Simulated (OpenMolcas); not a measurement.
**Mn²⁺ among point charges: CASSCF and CASPT2 levels and susceptibility**

How does a field of 6 point charges split the states of Mn²⁺, and what χT follows?

The numbers are computed with OpenMolcas 26.06 (state-averaged CASSCF and CASPT2, spin-orbit coupling by RASSI with atomic mean-field integrals), except any that are marked as measured or tabulated.

## (1) The atom as given

- Species: Mn²⁺ (manganese, Z = 25, 23 electrons)
- Basis: ANO-RCC-VDZP [5s4p2d1f], 34 functions
- Scalar Hamiltonian: DKH2, point nucleus
- Inactive shells: 1s 2s 2p 3s 3p
- Active space: 5 electrons in 5 orbitals (3d)
- Some configurations of this space: 3d5
- Orbitals: optimised for each spin and parity, averaged over all roots

Outer shells as boxes (Hund's rule):

3d5
```
3d [↑ ][↑ ][↑ ][↑ ][↑ ]
```

The ion sits among 6 point charges of -0.5 e arranged as an octahedron (Oh), 1.65 Å from the ion.

The work runs as a chain of OpenMolcas steps in one folder; each step below is one input file. Labels, J, g values, rates, χT and fits are worked out afterwards by a script from the matrices that RASSI stores. The input lists half of the charges; inversion (Group=XYZ) makes the rest.

## (2) GATEWAY and SEWARD: basis and integrals

Input file a.inp:

```
&GATEWAY
Coord
1

Mn 0.0 0.0 0.0
Basis=ANO-RCC-VDZP
Group=XYZ
NoMove
AngMom=0.0 0.0 0.0
AMFI
XField
3 Angstrom 0
1.650000 0.000000 0.000000 -0.500000
0.000000 1.650000 0.000000 -0.500000
0.000000 0.000000 1.650000 -0.500000
&SEWARD
```

Launch:

```console
$ OMP_NUM_THREADS=1 MOLCAS_MEM=1689 MOLCAS_PROJECT=a pymolcas a.inp > a.log
```

Log:

```text
Basis set label: MN.ANO-RCC...5S4P2D1F.

      Electronic valence basis set:
      ------------------
      Associated Effective Charge  25.000000 au
      Associated Actual Charge     25.000000 au
      Nuclear Model: Point charge

      Shell  nPrim  nBasis  Cartesian Spherical Contaminant
         s      21       5        X
         p      15       4        X
         d      10       2                 X
         f       6       1                 X
                  Relativistic Douglas-Kroll-Hess integrals:
                    - DKH order of Hamiltonian: 2
                    - DKH order of Properties : 0
                  Atomic mean-field integrals
```

## (3) Reference wave functions, sextets of even parity, 1 root

Input file a.inp:

```
&RASSCF
FileOrb=start.orb
Symmetry=1
Spin=6
nActEl=5 0 0
Inactive=3 6
Ras2=5 0
CIRoot=1 1 1
SDav=1
CIMx=300
Iter=120 100
PrWF=0.3
OrbListing=Nothing
MaxOrb=0
>>> COPY $Project.JobIph JOB001
```

Launch:

```console
$ OMP_NUM_THREADS=1 MOLCAS_MEM=1689 MOLCAS_PROJECT=a pymolcas a.inp > a.log
```

start.orb holds the contracted functions of the basis, ordered by shell, or the orbitals of the step before.

Log (excerpt; [...] marks lines left out):

```text
[...]
      Number of active orbitals                  5
[...]
      Spin quantum number                      2.5
[...]
      Active orbitals                            5   0
[...]
      Number of CSFs                             1
      Number of root(s) required                 1
[...]
      Convergence after  9 iterations
[...]
      Natural orbitals and occupation numbers for root  1
      sym 1:   1.000000   1.000000   1.000000   1.000000   1.000000
::    RASSCF root number  1 Total energy:  -1158.53272217
```

## (4) Reference wave functions, quartets of even parity, 24 roots

Input file a.inp:

```
&RASSCF
FileOrb=start.orb
Symmetry=1
Spin=4
nActEl=5 0 0
Inactive=3 6
Ras2=5 0
CIRoot=24 24 1
SDav=24
CIMx=300
Iter=120 100
PrWF=0.3
OrbListing=Nothing
MaxOrb=0
>>> COPY $Project.JobIph JOB002
```

Log (excerpt; [...] marks lines left out):

```text
[...]
      Number of active orbitals                  5
[...]
      Spin quantum number                      1.5
[...]
      Active orbitals                            5   0
[...]
      Number of CSFs                            24
      Number of root(s) required                24
[...]
      Convergence after  7 iterations
[...]
      Natural orbitals and occupation numbers for root  1
      sym 1:   0.937581   1.016251   0.287921   1.707836   1.050411
      Natural orbitals and occupation numbers for root  2
      sym 1:   1.611609   1.155888   1.010578   0.380359   0.841565
      Natural orbitals and occupation numbers for root  3
      sym 1:   1.658387   0.332164   1.098782   0.891152   1.019516
::    RASSCF root number  1 Total energy:  -1158.39572182
::    RASSCF root number  2 Total energy:  -1158.39572182
::    RASSCF root number  3 Total energy:  -1158.39572182
[...]
::    RASSCF root number 21 Total energy:  -1158.28750775
::    RASSCF root number 22 Total energy:  -1158.28697526
::    RASSCF root number 23 Total energy:  -1158.28697526
::    RASSCF root number 24 Total energy:  -1158.28697526
```

## (5) Reference wave functions, doublets of even parity, 75 roots

Input file a.inp:

```
&RASSCF
FileOrb=start.orb
Symmetry=1
Spin=2
nActEl=5 0 0
Inactive=3 6
Ras2=5 0
CIRoot=75 75 1
SDav=75
CIMx=300
Iter=120 100
PrWF=0.3
OrbListing=Nothing
MaxOrb=0
>>> COPY $Project.JobIph JOB003
```

Log (excerpt; [...] marks lines left out):

```text
[...]
      Number of active orbitals                  5
[...]
      Spin quantum number                      0.5
[...]
      Active orbitals                            5   0
[...]
      Number of CSFs                            75
      Number of root(s) required                75
[...]
      Convergence after  7 iterations
[...]
      Natural orbitals and occupation numbers for root  1
      sym 1:   1.572454   1.569665   0.451039   1.082343   0.324499
      Natural orbitals and occupation numbers for root  2
      sym 1:   1.576778   0.441274   0.327262   1.583552   1.071134
      Natural orbitals and occupation numbers for root  3
      sym 1:   1.581910   1.587997   0.436296   1.065193   0.328604
::    RASSCF root number  1 Total energy:  -1158.33713774
::    RASSCF root number  2 Total energy:  -1158.33713774
::    RASSCF root number  3 Total energy:  -1158.33713774
[...]
::    RASSCF root number 27 Total energy:  -1158.28311920
::    RASSCF root number 28 Total energy:  -1158.28311920
::    RASSCF root number 29 Total energy:  -1158.28040660
::    RASSCF root number 30 Total energy:  -1158.28040660
```

## (6) State interaction with spin-orbit coupling

Input file a.inp:

```
&RASSI
NrOfJobIphs=3 1 24 75
1
1 2 3 4 5 6 7 8 9 10 11 12 13 14 15 16 17 18 19 20 21 22 23 24
1 2 3 4 5 6 7 8 9 10 11 12 13 14 15 16 17 18 19 20 21 22 23 24 25 26 27
28 29 30 31 32 33 34 35 36 37 38 39 40 41 42 43 44 45 46 47 48 49 50 51
52 53 54 55 56 57 58 59 60 61 62 63 64 65 66 67 68 69 70 71 72 73 74 75
IphNames
JOB001
JOB002
JOB003
EJob
SpinOrbit
DIPRint=1.0
SOCoupling=1000.0
Subsets=2
Property=9
'ANGMOM' 1 'ANGMOM' 2 'ANGMOM' 3 'MLTPL  1' 1 'MLTPL  1' 2 'MLTPL  1' 3
'AMFI' 1 'AMFI' 2 'AMFI' 3
SOProperty=3
'ANGMOM' 1 'ANGMOM' 2 'ANGMOM' 3
```

Log (excerpt; [...] marks lines left out):

```text
SPIN-FREE ENERGIES:
  (Shifted by EMIN (a.u.) =      -1158.5327221660)
 SF State       Relative EMIN(au)   Rel lowest level(eV)    D:o, cm**(-1)      L_eff
     1             0.0000000000        0.0000000000              0.0000         0.0
     2             0.1370003431        3.7279692520          30068.0998         3.6
     3             0.1370003431        3.7279692520          30068.0998         3.6
     4             0.1370003431        3.7279692520          30068.0998         3.6
     5             0.1427229747        3.8836899901          31324.0723         4.0
     6             0.1427229747        3.8836899901          31324.0723         4.0
     7             0.1427229747        3.8836899901          31324.0723         4.0
     8             0.1442906002        3.9263472545          31668.1263         4.0
     9             0.1442906002        3.9263472545          31668.1263         4.0
    10             0.1447547013        3.9389760879          31769.9847         4.0
[...]
Eigenvalues of complex Hamiltonian:
   -----------------------------------
  (Shifted by EMIN (a.u.) =      -1158.5327221660)
 SO State       Relative EMIN(au)   Rel lowest level(eV)    D:o, cm**(-1)     J-value
     1            -0.0000689489        0.0000000000              0.0000         2.0
     2            -0.0000689489        0.0000000000              0.0000         2.0
     3            -0.0000689480        0.0000000240              0.0002         2.3
     4            -0.0000689480        0.0000000240              0.0002         1.5
     5            -0.0000689480        0.0000000240              0.0002         2.4
     6            -0.0000689480        0.0000000240              0.0002         1.4
     7             0.1367903456        3.7241311240          30037.1432         3.3
     8             0.1367903456        3.7241311240          30037.1432         3.3
     9             0.1368304808        3.7252232580          30045.9519         3.3
    10             0.1368304808        3.7252232580          30045.9519         3.3
    11             0.1368304808        3.7252232580          30045.9519         3.5
[...]
```

These steps took 21 s in all on 1 thread of Arm Neoverse V2, shared host.

Spin-free states, with their symmetry labels:

```tsv
state	degeneracy	E (cm-1)	free-ion L (%)
6A1	1	0	S (100)
4T1	3	30068	G (80)
4T2	3	31324	G (99)
4E	2	31668	G (100)
4A1	1	31770	G (100)
4T1	3	38078	P (80)
4T2	3	38799	D (97)
4E	2	39535	D (100)
2T2	3	42926	I (77)
2A2	1	43739	I (86)
2T1	3	44069	I (90)
2T2	3	44299	I (92)
2E	2	44638	I (98)
2A1	1	45124	I (100)
2T2	3	48716	D (55)
2E	2	50048	D (84)
2T1	3	51649	F (83)
4T1	3	52749	F (99)
2A2	1	52857	F (86)
2T2	3	53083	F (42)
4A2	1	53818	F (100)
4T2	3	53935	F (96)
2T1	3	54782	H (86)
2E	2	55377	H (53)
```

With spin-orbit coupling:

| E (cm-1) | Degeneracy | Label | 2S+1 | g |
| --- | --- | --- | --- | --- |
| 0.0 | 6 |  | 6 |  |
| 30037 | 2 | Γ7 | 4 | 2.33 2.33 2.33 |
| 30046 | 4 | Γ8 | 4 |  |
| 30074 | 4 | Γ8 | 4 |  |
| 30101 | 2 | Γ6 | 4 | 2.92 2.92 2.92 |
| 31256 | 2 | Γ7 | 4 | 1.72 1.72 1.72 |
| 31300 | 4 | Γ8 | 4 |  |
| 31358 | 2 | Γ6 | 4 | 3.93 3.93 3.93 |
| 31361 | 4 | Γ8 | 4 |  |
| 31665 | 2 | Γ7 | 4 | 2.11 2.11 2.11 |
| 31668 | 4 | Γ8 | 4 |  |
| 31672 | 2 | Γ6 | 4 | 1.70 1.70 1.70 |
| 31769 | 4 | Γ8 | 4 |  |
| 37844 | 4 | Γ8 | 4 |  |
| 37931 | 2 | Γ7 | 4 | 2.49 2.49 2.49 |
| 37955 | 4 | Γ8 | 4 |  |
| 38051 | 2 | Γ6 | 4 | 2.54 2.54 2.54 |
| 38746 | 2 | Γ6 | 4 | 1.57 1.57 1.57 |
| 38866 | 4 | Γ8 | 4 |  |
| 38961 | 2 | Γ7 | 4 | 4.16 4.16 4.16 |
| 38973 | 4 | Γ8 | 4 |  |
| 39558 | 2 | Γ6 | 4 | 1.60 1.60 1.60 |
| 39608 | 4 | Γ8 | 4 |  |
| 39640 | 2 | Γ7 | 4 | 2.29 2.29 2.29 |

The table of states holds 24 of 43 computed; the rest, higher up, is left out. Principal g values are given for doublets only; a zero marks a field direction without first-order Zeeman splitting.

Powder χT (cm³ K/mol): 4.39 at 2 K, 4.39 at 5 K, 4.39 at 10 K, 4.39 at 20 K, 4.39 at 50 K, 4.39 at 100 K, 4.39 at 150 K, 4.39 at 200 K, 4.39 at 250 K, 4.39 at 300 K.

A ligand-field fit to the states below 45000 cm-1 gives 10Dq = 3487 cm-1, B = 1105 cm-1 and C = 4100 cm-1 (C/B = 3.71), with a deviation of 95 cm-1.

(Part 1 of 2 ends here.)
